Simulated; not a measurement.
**AsH2 (doublet): correlated methods under varied settings at angle H2–As1–H3 = 139.9°**

Aim: run AsH2 (doublet) at one geometry under a spread of methods and options, and see what each costs and gives.

Method: the settings change from run to run; program: unnamed code, Gaussian basis.

11 further runs of the same task are left out: 7 that didn't finish, 4 set aside as unsound or not needed.

## Step 1: What is computed

The geometry derives from a PBE0/def2-TZVP stationary point (not a proven minimum). One angle is set to the value named; bond lengths are kept. No spin-orbit coupling is included. The filled d shell of As may be among the frozen orbitals whatever the setting's name suggests; the logs give the count.

3 atoms, charge 0, spin multiplicity 2.

Atoms are counted from 1 here; the program's logs count them from 0.

Bond lengths: As1–H2 1.526 Å, As1–H3 1.526 Å. Angles: H2–As1–H3 139.9°.

## Step 2: NEVPT2(5,3)/6-31G*

Contents of in.yaml:

```yaml
crystal:
  periodic: [false, false, false]
  atoms:
    - {symbol: As, position_ang: [0.000000, -0.013711, 0.000000]}
    - {symbol: H, position_ang: [0.000000, 0.509579, -1.433812]}
    - {symbol: H, position_ang: [0.000000, 0.509566, 1.433817]}
basis:
  gaussian: {orbitals: "6-31G*"}
magnetization: {spin_polarized: false, initial_magnetization: 1}
hamiltonian: {pseudopotentials: {relativity: none}}
correlation: {method: sc_nevpt2, electrons: all, active_space: {window: {electrons: 5, orbitals: 3}}}
scf: {lower_state_search: off}
```

Launch:

```
dft run in.yaml --threads 1 --pin off --events-out ev --progress --plain --max-ram 2393MiB
```

What it wrote:

```text
Functional definition: HF
  name "HF"
  cite "Fock, Z. Phys. 61, 126 (1930) doi:10.1007/BF01340294"
  parent pbe
  exchange = exact_x
  correlation = 0
these checks for a lower state are left out or cut short: stability, starts, cluster_reference, orbital_swaps, neighbouring_geometries, increment
395 factors; integrals over basis functions are off by at most 6.0e-4 eV
mean field evaluation 1: about -60816.5881 eV, gradient 8.5e0 eV
mean field evaluation 2: about -60816.5881 eV, gradient 8.5e0 eV
mean field evaluation 4: about -60816.9597 eV, gradient 6.7e-1 eV
mean field evaluation 8: about -60816.9629 eV, gradient 2.9e-2 eV
mean field -60816.96288702 eV, -2234.9821628799 hartree, gradient 1.3e-6 eV, S^2 0.750000; 0 other end points of the search recorded, 0 dependent functions left out
reference -60816.96288702 eV, -2234.9821628799 hartree; 18, 17 occupied and 21, 22 virtual orbitals, 395 factors
state -60816.96288702 eV, -2234.9821628799 hartree
state -60816.96288702 eV, -2234.9821628799 hartree; corrected -60825.23292362 eV, -2235.2860811192 hartree
WARN: 2 active orbitals are nearly empty or full. The corrections depend on them more than the energy does, and are more stable in an active space without them
Total energy: -60825.23292362 eV, -2235.2860811192 hartree
Checks for a lower state left out: stability, starts, cluster_reference, orbital_swaps, neighbouring_geometries, increment
```

Wall time 1.4 s (1 thread of Intel Xeon at 2.50GHz, shared host).

From the report: 1 determinant; active occupations 2.00, 2.00, 1.00. The report marks this result as in doubt.

## Step 3: CCSD/cc-pVDZ

Contents of in.yaml:

```yaml
crystal:
  periodic: [false, false, false]
  atoms:
    - {symbol: As, position_ang: [0.000000, -0.013711, 0.000000]}
    - {symbol: H, position_ang: [0.000000, 0.509579, -1.433812]}
    - {symbol: H, position_ang: [0.000000, 0.509566, 1.433817]}
basis:
  gaussian: {orbitals: cc-pVDZ}
magnetization: {spin_polarized: true, initial_magnetization: 1}
hamiltonian: {xc: {name: r2SCAN}}
correlation: {method: ccsd, electrons: outside_noble_gas}
output: {forces: true}
```

Same command.

What it wrote, shortened:

```text
Functional definition: r2SCAN
  name "r2SCAN"
  cite "Furness, Kaplan, Ning, Perdew & Sun, J. Phys. Chem. Lett. 11, 8208 (2020) doi:10.1021/acs.jpclett.0c02405"
  cite "Furness, Kaplan, Ning, Perdew & Sun, J. Phys. Chem. Lett. 11, 9248 (2020) doi:10.1021/acs.jpclett.0c03077"
  parent r2scan
[...]
417 factors; integrals over basis functions are off by at most 8.3e-4 eV
[...]
mean field -60870.25020944 eV, -2236.9404358596 hartree, gradient 2.2e-6 eV, S^2 0.756257; 2 other end points of the search recorded, 0 dependent functions left out
14 core orbitals not correlated: weight in the atoms' cores, before any rotation towards them, 0.999 or more for the frozen orbitals, at most 0.000 for the correlated occupied ones
reference -60824.04678647 eV, -2235.2424913831 hartree; 4, 3 occupied and 19, 20 virtual orbitals, 417 factors
second order -2.83763852 eV of doubles, -0.12814230 eV of singles
cycle   1  -3.38726819 eV  change   -4.3e-1 eV  update   5.0e-2
[...]
cycle  13  -3.55811112 eV  change   -2.4e-7 eV  update   4.6e-7
[...]
Total energy: -60827.60489759 eV, -2235.3732495549 hartree
Atom 0 at     0.000000    -0.013711     0.000000 Å, force     0.000000    -4.031312    -0.000018 eV/Å
Atom 1 at     0.000000     0.509579    -1.433812 Å, force     0.000000     2.015654     0.526410 eV/Å
Atom 2 at     0.000000     0.509566     1.433817 Å, force    -0.000000     2.015658    -0.526391 eV/Å
Dipole moment:    -0.000000     0.239127     0.000001 e Å
```

Run time: 8.5 s. Hardware: 1 thread of Intel Xeon at 2.50GHz, shared host.

From the report: ⟨S²⟩ of the determinant 0.756 (pure doublet: 0.75); correlation -3.5581 eV; T1 0.014; largest double amplitude 0.06. The orbitals are Kohn-Sham ones, so correlation energy and T1 don't compare with those on Hartree-Fock orbitals.

## Step 4: CISD/def2-SVP

Contents of in.yaml:

```yaml
crystal:
  periodic: [false, false, false]
  atoms:
    - {symbol: As, position_ang: [0.000000, -0.013711, 0.000000]}
    - {symbol: H, position_ang: [0.000000, 0.509579, -1.433812]}
    - {symbol: H, position_ang: [0.000000, 0.509566, 1.433817]}
basis:
  gaussian: {orbitals: def2-SVP}
magnetization: {spin_polarized: false, initial_magnetization: 1}
correlation: {active_space: {ras: {orbitals: [8, 1, 24], electrons: 17, max_holes: 2, max_particles: 2}, fixed_orbitals: true}}
```

Launched as before.

What it wrote:

```text
Functional definition: HF
  name "HF"
  cite "Fock, Z. Phys. 61, 126 (1930) doi:10.1007/BF01340294"
  parent pbe
  exchange = exact_x
  correlation = 0
418 factors; integrals over basis functions are off by at most 1.1e-3 eV
mean field evaluation 1: about -60817.1449 eV, gradient 8.3e0 eV
mean field evaluation 2: about -60817.1451 eV, gradient 8.3e0 eV
mean field evaluation 4: about -60817.5006 eV, gradient 7.6e-1 eV
mean field evaluation 8: about -60817.5061 eV, gradient 2.6e-3 eV
mean field evaluation 16: about -60817.3590 eV, gradient 2.9e0 eV
mean field -60817.50607781 eV, -2235.0021247731 hartree, gradient 3.2e-6 eV, S^2 0.750000; 2 other end points of the search recorded, 0 dependent functions left out
reference -60817.50607781 eV, -2235.0021247731 hartree; 18, 17 occupied and 24, 25 virtual orbitals, 418 factors
state -60823.72326450 eV, -2235.2306021702 hartree
Total energy: -60823.72326450 eV, -2235.2306021702 hartree
```

Wall time 13 s (1 thread of Intel Xeon at 2.50GHz, shared host).

From the report: 24,533 determinants.

## Step 5: MP2 on ROHF/def2-SVP

Changes to in.yaml since step 4:

```diff
@@ -9,2 +9,3 @@
 magnetization: {spin_polarized: false, initial_magnetization: 1}
-correlation: {active_space: {ras: {orbitals: [8, 1, 24], electrons: 17, max_holes: 2, max_particles: 2}, fixed_orbitals: true}}
+correlation: {method: mp2, electrons: outside_noble_gas}
+scf: {lower_state_search: off}
```

The command is unchanged.

What it wrote, shortened:

```text
Functional definition: HF
  name "HF"
  cite "Fock, Z. Phys. 61, 126 (1930) doi:10.1007/BF01340294"
  parent pbe
[...]
418 factors; integrals over basis functions are off by at most 1.1e-3 eV
[...]
mean field -60817.50607781 eV, -2235.0021247731 hartree, gradient 3.2e-6 eV, S^2 0.750000; 0 other end points of the search recorded, 0 dependent functions left out
14 core orbitals not correlated: weight in the atoms' cores, before any rotation towards them, 1.000 or more for the frozen orbitals, at most 0.000 for the correlated occupied ones
reference -60817.50607781 eV, -2235.0021247731 hartree; 4, 3 occupied and 24, 25 virtual orbitals, 418 factors
second order -2.80999348 eV of doubles, -0.06500703 eV of singles
Total energy: -60820.38107832 eV, -2235.1077790932 hartree
Checks for a lower state left out: stability, starts, cluster_reference, orbital_swaps, neighbouring_geometries, increment
```

Wall time 0.64 s (1 thread of Intel Xeon at 2.50GHz, shared host).

## Step 6: NEVPT4(SD)(1,8)/cc-pVDZ

Contents of in.yaml:

```yaml
crystal:
  periodic: [false, false, false]
  atoms:
    - {symbol: As, position_ang: [0.000000, -0.013711, 0.000000]}
    - {symbol: H, position_ang: [0.000000, 0.509579, -1.433812]}
    - {symbol: H, position_ang: [0.000000, 0.509566, 1.433817]}
basis:
  gaussian: {orbitals: cc-pVDZ}
magnetization: {spin_polarized: false, initial_magnetization: 1}
correlation: {method: fic_nevpt4_sd, electrons: outside_noble_gas, active_space: {window: {electrons: 1, orbitals: 8}, states: [{multiplicity: 2, weights: [1, 1]}]}}
accuracy: high
```

Launched as before.

What it wrote, shortened:

```text
Functional definition: HF
  name "HF"
  cite "Fock, Z. Phys. 61, 126 (1930) doi:10.1007/BF01340294"
  parent pbe
[...]
707 factors; integrals over basis functions are off by at most 4.5e-9 eV
[...]
mean field -60824.26332688 eV, -2235.2504490964 hartree, gradient 2.0e-8 eV, S^2 0.750000; 2 other end points of the search recorded, 0 dependent functions left out
reference -60824.26332688 eV, -2235.2504490964 hartree; 18, 17 occupied and 19, 20 virtual orbitals, 707 factors
state -60824.21145423 eV, -2235.2485428116 hartree
state -60820.43600899 eV, -2235.1097977584 hartree
state -60824.21145423 eV, -2235.2485428116 hartree; corrected -60827.77361997 eV, -2235.3794499880 hartree
state -60820.43600899 eV, -2235.1097977584 hartree; corrected -60824.07275115 eV, -2235.2434455673 hartree
WARN: 6 active orbitals are nearly empty or full. The corrections depend on them more than the energy does, and are more stable in an active space without them
Total energy: -60825.92318556 eV, -2235.3114477776 hartree
```

Run time: 9 s. Hardware: 1 thread of Intel Xeon at 2.50GHz, shared host.

From the report: 2 determinants; active occupations (of the averaged states) 0.50, 0.50, 0.00, 0.00, 0.00, 0.00, 0.00, 0.00. The report marks this result as in doubt.

## Step 7: CCSD(T) on ROHF/STO-3G

Contents of in.yaml:

```yaml
crystal:
  periodic: [false, false, false]
  atoms:
    - {symbol: As, position_ang: [0.000000, -0.013711, 0.000000]}
    - {symbol: H, position_ang: [0.000000, 0.509579, -1.433812]}
    - {symbol: H, position_ang: [0.000000, 0.509566, 1.433817]}
basis:
  gaussian: {orbitals: STO-3G}
magnetization: {spin_polarized: false, initial_magnetization: 1}
correlation: {method: ccsd_t, electrons: outside_noble_gas}
scf: {lower_state_search: full}
```

Launched as before.

What it wrote, shortened:

```text
Functional definition: HF
  name "HF"
  cite "Fock, Z. Phys. 61, 126 (1930) doi:10.1007/BF01340294"
  parent pbe
[...]
199 factors; integrals over basis functions are off by at most 8.7e-6 eV
[...]
mean field -60146.12498426 eV, -2210.3293246638 hartree, gradient 3.1e-6 eV, S^2 0.750000; 6 other end points of the search recorded, 0 dependent functions left out
determinant -60146.12498426 eV, -2210.3293246638 hartree, with singles and doubles -60147.46158631 eV, -2210.3784438832 hartree
determinant -60144.82474245 eV, -2210.2815416586 hartree, with singles and doubles -60145.87326167 eV, -2210.3200740292 hartree
14 core orbitals not correlated: weight in the atoms' cores, before any rotation towards them, 0.992 or more for the frozen orbitals, at most 0.003 for the correlated occupied ones
reference -60146.12498426 eV, -2210.3293246638 hartree; 4, 3 occupied and 2, 3 virtual orbitals, 199 factors
second order -0.79221805 eV of doubles, -0.02778988 eV of singles
cycle   1  -1.33705817 eV  change   -4.6e-4 eV  update   5.4e-4
[...]
cycle   6  -1.33765989 eV  change   -7.6e-6 eV  update   1.7e-6
perturbative correction -0.00511193 eV, -0.0001878598 hartree
Total energy: -60147.46775608 eV, -2210.3786706180 hartree
```

Wall time 1.3 s (1 thread of Intel Xeon at 2.50GHz, shared host).

From the report: correlation -1.3428 eV; T1 0.016; largest double amplitude 0.09.

## Step 8: CASSCF(5,3)/def2-mTZVP

Changes to in.yaml since step 7:

```diff
@@ -7,5 +7,5 @@
 basis:
-  gaussian: {orbitals: STO-3G}
+  gaussian: {orbitals: def2-mTZVP}
 magnetization: {spin_polarized: false, initial_magnetization: 1}
-correlation: {method: ccsd_t, electrons: outside_noble_gas}
-scf: {lower_state_search: full}
+correlation: {active_space: {window: {electrons: 5, orbitals: 3}}}
+accuracy: high
```

Same command.

What it wrote:

```text
Functional definition: HF
  name "HF"
  cite "Fock, Z. Phys. 61, 126 (1930) doi:10.1007/BF01340294"
  parent pbe
  exchange = exact_x
  correlation = 0
649 factors; integrals over basis functions are off by at most 4.7e-9 eV
mean field evaluation 1: about -60824.3145 eV, gradient 8.3e0 eV
mean field evaluation 2: about -60824.4292 eV, gradient 8.9e0 eV
mean field evaluation 4: about -60824.8481 eV, gradient 7.8e-1 eV
mean field evaluation 8: about -60824.8542 eV, gradient 9.9e-2 eV
mean field evaluation 16: about -60824.8543 eV, gradient 7.1e-9 eV
mean field -60824.85430433 eV, -2235.2721671173 hartree, gradient 1.0e-8 eV, S^2 0.750000; 2 other end points of the search recorded, 0 dependent functions left out
reference -60824.85430433 eV, -2235.2721671173 hartree; 18, 17 occupied and 24, 25 virtual orbitals, 649 factors
state -60824.85430433 eV, -2235.2721671173 hartree
Total energy: -60824.85430433 eV, -2235.2721671173 hartree
```

Wall time 3 s (1 thread of Intel Xeon at 2.50GHz, shared host).

From the report: 3 determinants; active occupations 2.00, 2.00, 1.00. With so small a space the active step adds no correlation: the energy is the mean field's.

## Step 9: BCCD(T) on ROHF/def2-SVP

Changes to in.yaml since step 8:

```diff
@@ -7,5 +7,6 @@
 basis:
-  gaussian: {orbitals: def2-mTZVP}
+  gaussian: {orbitals: def2-SVP}
 magnetization: {spin_polarized: false, initial_magnetization: 1}
-correlation: {active_space: {window: {electrons: 5, orbitals: 3}}}
+correlation: {method: bccd_t, electrons: valence}
 accuracy: high
+output: {forces: true}
```

Same command.

What it wrote, shortened:

```text
Functional definition: HF
  name "HF"
  cite "Fock, Z. Phys. 61, 126 (1930) doi:10.1007/BF01340294"
  parent pbe
[...]
718 factors; integrals over basis functions are off by at most 4.3e-9 eV
[...]
mean field -60817.50612648 eV, -2235.0021265621 hartree, gradient 1.7e-8 eV, S^2 0.750000; 3 other end points of the search recorded, 0 dependent functions left out
[...]
determinant -60817.50612648 eV, -2235.0021265621 hartree, with singles and doubles -60824.15237864 eV, -2235.2463718239 hartree
determinant -60816.27580786 eV, -2234.9569131867 hartree, with singles and doubles -60822.87601457 eV, -2235.1994663094 hartree
9 core orbitals not correlated: weight in the atoms' cores, before any rotation towards them, 1.000 or more for the frozen orbitals, at most 0.000 for the correlated occupied ones
reference -60817.50612648 eV, -2235.0021265621 hartree; 9, 8 occupied and 24, 25 virtual orbitals, 718 factors
second order -6.17930975 eV of doubles, -0.06769823 eV of singles
cycle   1  -6.63721729 eV  change    9.0e-3 eV  update   3.8e-3
[...]
cycle  19  -6.63390465 eV  change    1.2e-9 eV  update   2.1e-9
perturbative correction -0.17666744 eV, -0.0064924086 hartree
[...]
Total energy: -60824.31669857 eV, -2235.2524104698 hartree
Atom 0 at     0.000000    -0.013711     0.000000 Å, force    -0.000000    -3.879458    -0.000018 eV/Å
Atom 1 at     0.000000     0.509579    -1.433812 Å, force     0.000000     1.939726     0.670793 eV/Å
Atom 2 at     0.000000     0.509566     1.433817 Å, force     0.000000     1.939732    -0.670776 eV/Å
Dipole moment:     0.000000     0.262458     0.000001 e Å
```

It took 23 s on 1 thread of Intel Xeon at 2.50GHz, shared host.

From the report: correlation -6.8106 eV; largest double amplitude 0.06.

## Step 10: CCSDT(Q)/B on ROHF/cc-pVDZ

Changes to in.yaml since step 9:

```diff
@@ -7,6 +7,6 @@
 basis:
-  gaussian: {orbitals: def2-SVP}
+  gaussian: {orbitals: cc-pVDZ}
 magnetization: {spin_polarized: false, initial_magnetization: 1}
-correlation: {method: bccd_t, electrons: valence}
-accuracy: high
+correlation: {method: ccsdt_q_b, electrons: outside_noble_gas}
+scf: {lower_state_search: light}
 output: {forces: true}
```

Same command.

What it wrote, shortened:

```text
Functional definition: HF
  name "HF"
  cite "Fock, Z. Phys. 61, 126 (1930) doi:10.1007/BF01340294"
  parent pbe
[...]
699 factors; integrals over basis functions are off by at most 9.2e-8 eV
[...]
mean field -60824.26332674 eV, -2235.2504490911 hartree, gradient 2.7e-6 eV, S^2 0.750000; 3 other end points of the search recorded, 0 dependent functions left out
determinant -60824.26332674 eV, -2235.2504490911 hartree, with singles and doubles -60827.78142482 eV, -2235.3797368109 hartree
determinant -60823.04117505 eV, -2235.2055358450 hartree, with singles and doubles -60826.50562897 eV, -2235.3328521783 hartree
14 core orbitals not correlated: weight in the atoms' cores, before any rotation towards them, 1.000 or more for the frozen orbitals, at most 0.000 for the correlated occupied ones
reference -60824.26332674 eV, -2235.2504490911 hartree; 4, 3 occupied and 19, 20 virtual orbitals, 699 factors
second order -2.77616887 eV of doubles, -0.06378033 eV of singles
cycle   1  -3.32747575 eV  change   -4.9e-1 eV  update   5.8e-2
[...]
cycle  17  -3.61253911 eV  change    7.7e-8 eV  update   2.4e-7
perturbative correction -0.00313173 eV, -0.0001150891 hartree
[...]
Total energy: -60827.87899757 eV, -2235.3833225436 hartree
Atom 0 at     0.000000    -0.013711     0.000000 Å, force    -0.000000    -4.035492    -0.000018 eV/Å
Atom 1 at     0.000000     0.509579    -1.433812 Å, force     0.000000     2.017744     0.460330 eV/Å
Atom 2 at     0.000000     0.509566     1.433817 Å, force    -0.000000     2.017748    -0.460312 eV/Å
Dipole moment:    -0.000000     0.234863     0.000001 e Å
```

Wall time 41 s (1 thread of Intel Xeon at 2.50GHz, shared host); peak memory 0.26 GiB.

From the report: correlation -3.6157 eV; T1 0.017; largest double amplitude 0.07.

## Step 11: All runs side by side

Where basis and cores are those of an earlier FCI/cc-pVDZ run (-60827.8793 eV), and the state is the same kind, the miss against it is given. † marks a result that the program doubts.

```csv
level,correlated,functions,energy (eV),from FCI (meV),time
"NEVPT2(5,3)/6-31G* †",all,39,-60825.2329,,1.4 s
CCSD/cc-pVDZ (on r2SCAN orbitals),outside noble gas,37,-60827.6049,274.4,8.5 s
CISD/def2-SVP,valence,42,-60823.7233,,13 s
MP2 on ROHF/def2-SVP,outside noble gas,42,-60820.3811,,0.64 s
"NEVPT4(SD)(1,8)/cc-pVDZ (mean of several states) †",outside noble gas,37,-60825.9232,,9 s
CCSD(T) on ROHF/STO-3G,outside noble gas,20,-60147.4678,,1.3 s
"CASSCF(5,3)/def2-mTZVP",,42,-60824.8543,,3 s
BCCD(T) on ROHF/def2-SVP,valence,42,-60824.3167,,23 s
CCSDT(Q)/B on ROHF/cc-pVDZ,outside noble gas,37,-60827.8790,0.3,41 s
```

## Step 12: What came out

```
quantity                             value
    runs                                 9
quickest      MP2 on ROHF/def2-SVP, 0.64 s
 slowest  CCSDT(Q)/B on ROHF/cc-pVDZ, 41 s
```

In words: Total energies in different bases, with other cores or another treatment of relativity can't be set against each other. CCSDT(Q)/B on ROHF/cc-pVDZ took 63 times as long as MP2 on ROHF/def2-SVP; the jobs differ in more than the method. Among the correlated runs with a miss given, it spans +0 to +274 meV. Cores frozen from Kohn-Sham orbitals shift the total energy.
